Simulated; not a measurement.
**SiAs (doublet): one geometry, many settings**

What do other methods and options give for SiAs (doublet) at this geometry, and how long do they take?

Method: the settings change from run to run; program: unnamed code, Gaussian basis.

20 further runs of the same task are left out: 10 that didn't finish, 10 set aside as unsound or not needed. Runs told in other sessions of the task aren't counted.

**1. The geometry**

The geometry is a PBE0/def2-TZVP stationary point (not a proven minimum) of the parent state, kept for this charge and spin. No spin-orbit coupling is included. The filled d shell of As may be among the frozen orbitals whatever the setting's name suggests.

2 atoms, charge 0, spin multiplicity 2.

Atoms are counted from 1 here; the program's logs count them from 0.

Bond lengths: Si1–As2 2.454 Å.

As a file:

```xyz
2

Si    0.0000    0.0000    0.0000
As    0.0000    0.0000    2.4536
```

**2. MP2 on UHF/6-31G**

Contents of in.yaml:

```yaml
crystal:
  periodic: [false, false, false]
  atoms:
    - {symbol: Si, position_ang: [0.000000, 0.000000, 0.000000]}
    - {symbol: As, position_ang: [0.000000, 0.000000, 2.453600]}
basis:
  gaussian: {orbitals: 6-31G}
magnetization: {spin_polarized: true, initial_magnetization: 1}
hamiltonian: {pseudopotentials: {relativity: none}}
correlation: {method: mp2, electrons: outside_noble_gas}
output: {forces: true}
```

Run with:

```bash
dft run in.yaml --threads 1 --pin off --events-out ev --progress --plain --max-ram 2393MiB
```

The log of the run, shortened:

```text
Functional definition: HF
  name "HF"
  cite "Fock, Z. Phys. 61, 126 (1930) doi:10.1007/BF01340294"
  parent pbe
[...]
390 factors; integrals over basis functions are off by at most 4.5e-4 eV
[...]
mean field -68646.17827711 eV, -2522.7005216330 hartree, gradient 6.3e-6 eV, S^2 1.550252; 17 other end points of the search recorded, 0 dependent functions left out
19 core orbitals not correlated: weight in the atoms' cores, before any rotation towards them, 1.000 or more for the frozen orbitals, at most 0.000 for the correlated occupied ones
reference -68646.17827711 eV, -2522.7005216330 hartree; 5, 4 occupied and 18, 19 virtual orbitals, 390 factors
second order -1.57480688 eV of doubles, -0.00000000 eV of singles
[...]
Total energy: -68647.75308399 eV, -2522.7583947183 hartree
Atom 0 at     0.000000     0.000000     0.000000 Å, force     0.000001     0.000000     0.829574 eV/Å
Atom 1 at     0.000000     0.000000     2.453600 Å, force    -0.000001    -0.000000    -0.829574 eV/Å
Dipole moment:     0.601370    -0.000000    -0.210310 e Å
```

Wall time 5.5 s (1 thread of Intel Xeon at 2.80GHz, shared host).

From the report: ⟨S²⟩ of the determinant 1.550 (pure doublet: 0.75). The determinant of MP2 (⟨S²⟩ 1.55) is far from a pure spin state, so its energy mixes those of several spin states; that is harmless only where they are near-degenerate.

**3. CCSD on ROHF/def2-SVP**

Contents of in.yaml:

```yaml
crystal:
  periodic: [false, false, false]
  atoms:
    - {symbol: Si, position_ang: [0.000000, 0.000000, 0.000000]}
    - {symbol: As, position_ang: [0.000000, 0.000000, 2.453600]}
basis:
  gaussian: {orbitals: def2-SVP}
magnetization: {spin_polarized: false, initial_magnetization: 1}
correlation: {method: ccsd, electrons: outside_noble_gas}
```

Launched as before.

The log of the run, shortened:

```text
Functional definition: HF
  name "HF"
  cite "Fock, Z. Phys. 61, 126 (1930) doi:10.1007/BF01340294"
  parent pbe
[...]
482 factors; integrals over basis functions are off by at most 1.1e-3 eV
[...]
mean field -68645.55386831 eV, -2522.6775750326 hartree, gradient 2.3e-6 eV, S^2 0.750000; 12 other end points of the search recorded, 0 dependent functions left out
[...]
determinant -68645.55386831 eV, -2522.6775750326 hartree, with singles and doubles -68650.93422354 eV, -2522.8752994406 hartree
determinant -68644.30914380 eV, -2522.6318322508 hartree, with singles and doubles -68650.28630295 eV, -2522.8514887982 hartree
determinant -68643.60650018 eV, -2522.6060105740 hartree, with singles and doubles -68648.40933903 eV, -2522.7825116462 hartree
determinant -68645.40262061 eV, -2522.6720167824 hartree, with singles and doubles -68650.94298789 eV, -2522.8756215244 hartree
determinant -68645.40262061 eV, -2522.6720167824 hartree, with singles and doubles -68650.94519173 eV, -2522.8757025140 hartree
determinant -68645.55386831 eV, -2522.6775750326 hartree, with singles and doubles -68650.93588123 eV, -2522.8753603595 hartree
unrestricted determinant -68646.34440803 eV, -2522.7066268315 hartree, S^2 1.5504
19 core orbitals not correlated: weight in the atoms' cores, before any rotation towards them, 1.000 or more for the frozen orbitals, at most 0.000 for the correlated occupied ones
reference -68645.55386831 eV, -2522.6775750326 hartree; 5, 4 occupied and 26, 27 virtual orbitals, 482 factors
second order -4.58975500 eV of doubles, -0.04802039 eV of singles
cycle   1  -5.38200882 eV  change    4.1e-6 eV  update   5.6e-6
WARN: the results are in doubt because among natural orbitals full CI differs from the method by -0.111 eV
Total energy: -68650.93587713 eV, -2522.8753602088 hartree
In doubt: among natural orbitals full CI differs from the method by -0.111 eV
```

Wall time 13 s (1 thread of Intel Xeon at 2.80GHz, shared host).

From the report: correlation -5.3820 eV; T1 0.046; largest double amplitude 0.20. The program marks this result as in doubt; its last lines say why.

**4. CCSD on UHF/def2-SVPD**

Contents of in.yaml:

```yaml
crystal:
  periodic: [false, false, false]
  atoms:
    - {symbol: Si, position_ang: [0.000000, 0.000000, 0.000000]}
    - {symbol: As, position_ang: [0.000000, 0.000000, 2.453600]}
basis:
  gaussian: {orbitals: def2-SVPD}
magnetization: {spin_polarized: true, initial_magnetization: 1}
hamiltonian: {pseudopotentials: {relativity: scalar}}
correlation: {method: ccsd, electrons: valence, diis_vectors: 1}
```

Same command.

The log of the run, shortened:

```text
Functional definition: HF
  name "HF"
  cite "Fock, Z. Phys. 61, 126 (1930) doi:10.1007/BF01340294"
  parent pbe
[...]
586 factors; integrals over basis functions are off by at most 8.3e-4 eV
[...]
mean field -69189.89120105 eV, -2542.6816030459 hartree, gradient 1.7e-6 eV, S^2 1.562675; 33 other end points of the search recorded, 0 dependent functions left out
determinant -69189.89120105 eV, -2542.6816030459 hartree, with singles and doubles -69197.75592251 eV, -2542.9706262287 hartree
determinant -69189.54554079 eV, -2542.6689002657 hartree, with singles and doubles -69197.62726003 eV, -2542.9658979696 hartree
determinant -69189.35973096 eV, -2542.6620718802 hartree, with singles and doubles -69197.09347941 eV, -2542.9462818939 hartree
determinant -69188.85517356 eV, -2542.6435297378 hartree, with singles and doubles -69196.34426174 eV, -2542.9187486523 hartree
[...]
determinant -69189.17392925 eV, -2542.6552437936 hartree, with singles and doubles -69197.74776582 eV, -2542.9703264757 hartree
determinant -69189.17392925 eV, -2542.6552437936 hartree, with singles and doubles -69197.75353032 eV, -2542.9705383175 hartree
determinant -69189.17374221 eV, -2542.6552369198 hartree, with singles and doubles -69197.75098921 eV, -2542.9704449331 hartree
determinant -69189.17374221 eV, -2542.6552369198 hartree, with singles and doubles -69197.75373373 eV, -2542.9705457925 hartree
14 core orbitals not correlated: weight in the atoms' cores, before any rotation towards them, 1.000 or more for the frozen orbitals, at most 0.000 for the correlated occupied ones
reference -69189.89103685 eV, -2542.6815970118 hartree; 10, 9 occupied and 38, 39 virtual orbitals, 586 factors
second order -7.00721145 eV of doubles, -0.00000000 eV of singles
cycle   1  -7.89288968 eV  change    1.5e-6 eV  update   3.5e-6
Total energy: -69197.78392654 eV, -2542.9716553577 hartree
Relativity: scalar
```

It took 66 s on 1 thread of Intel Xeon at 2.80GHz, shared host.

From the report: ⟨S²⟩ of the determinant 1.544 (pure doublet: 0.75); correlation -7.8929 eV; T1 0.060; largest double amplitude 0.17. The determinant of CCSD (⟨S²⟩ 1.54) is far from a pure spin state, so its energy mixes those of several spin states; that is harmless only where they are near-degenerate.

**5. CISD/cc-pVTZ**

Contents of in.yaml:

```yaml
crystal:
  periodic: [false, false, false]
  atoms:
    - {symbol: Si, position_ang: [0.000000, 0.000000, 0.000000]}
    - {symbol: As, position_ang: [0.000000, 0.000000, 2.453600]}
basis:
  gaussian: {orbitals: cc-pVTZ, point_charges: [{charge: -0.50, position_ang: [4.440, -0.867, -0.813]}]}
magnetization: {spin_polarized: false, initial_magnetization: 1}
correlation: {active_space: {ras: {orbitals: [9, 1, 53], electrons: 19, max_holes: 2, max_particles: 2}, fixed_orbitals: true}}
```

The command is unchanged.

The log of the run:

```text
Functional definition: HF
  name "HF"
  cite "Fock, Z. Phys. 61, 126 (1930) doi:10.1007/BF01340294"
  parent pbe
  exchange = exact_x
  correlation = 0
495 factors; integrals over basis functions are off by at most 8.3e-4 eV
mean field evaluation 1: about -68656.1779 eV, gradient 1.3e1 eV
mean field evaluation 2: about -68656.2157 eV, gradient 1.3e1 eV
mean field evaluation 4: about -68657.2254 eV, gradient 1.8e0 eV
mean field evaluation 8: about -68657.2864 eV, gradient 6.7e-1 eV
mean field evaluation 16: about -68657.3056 eV, gradient 1.7e-4 eV
mean field evaluation 32: about -68657.2151 eV, gradient 2.7e0 eV
mean field evaluation 64: about -68657.2917 eV, gradient 4.9e-1 eV
mean field -68657.30560271 eV, -2523.1094433066 hartree, gradient 4.3e-7 eV, S^2 0.750000; 10 other end points of the search recorded, 0 dependent functions left out
reference -68657.30560271 eV, -2523.1094433066 hartree; 24, 23 occupied and 53, 54 virtual orbitals, 495 factors
state -68664.48876078 eV, -2523.3734194966 hartree
Total energy: -68664.48876078 eV, -2523.3734194966 hartree
```

Run time: 94 s. Hardware: 1 thread of Intel Xeon at 2.80GHz, shared host; peak memory 0.41 GiB.

From the report: 584,865 determinants.

**6. The runs in one table**

 † marks a result that the program doubts.

| level | correlated | functions | energy (eV) | time |
| --- | --- | --- | --- | --- |
| MP2 on UHF/6-31G | outside noble gas | 42 | -68647.7531 | 5.5 s |
| CCSD on ROHF/def2-SVP † | outside noble gas | 50 | -68650.9359 | 13 s |
| CCSD on UHF/def2-SVPD (relativity set) | valence | 62 | -69197.7839 | 66 s |
| CISD/cc-pVTZ (beside a point charge) | valence | 77 | -68664.4888 | 94 s |

**7. Summary of results**

| quantity | value |
| --- | --- |
| runs | 4 |
| quickest | MP2 on UHF/6-31G, 5.5 s |
| slowest | CISD/cc-pVTZ (beside a point charge), 94 s |

**Reading.** Total energies in different bases, with other cores or another treatment of relativity can't be set against each other. «valence» and «outside noble gas» are the program's key words; the logs give how many orbitals each freezes, and for Ga to Kr the 3d shell needn't follow the word's plain sense. CISD/cc-pVTZ (beside a point charge) took 17 times as long as MP2 on UHF/6-31G; the jobs differ in more than the method.
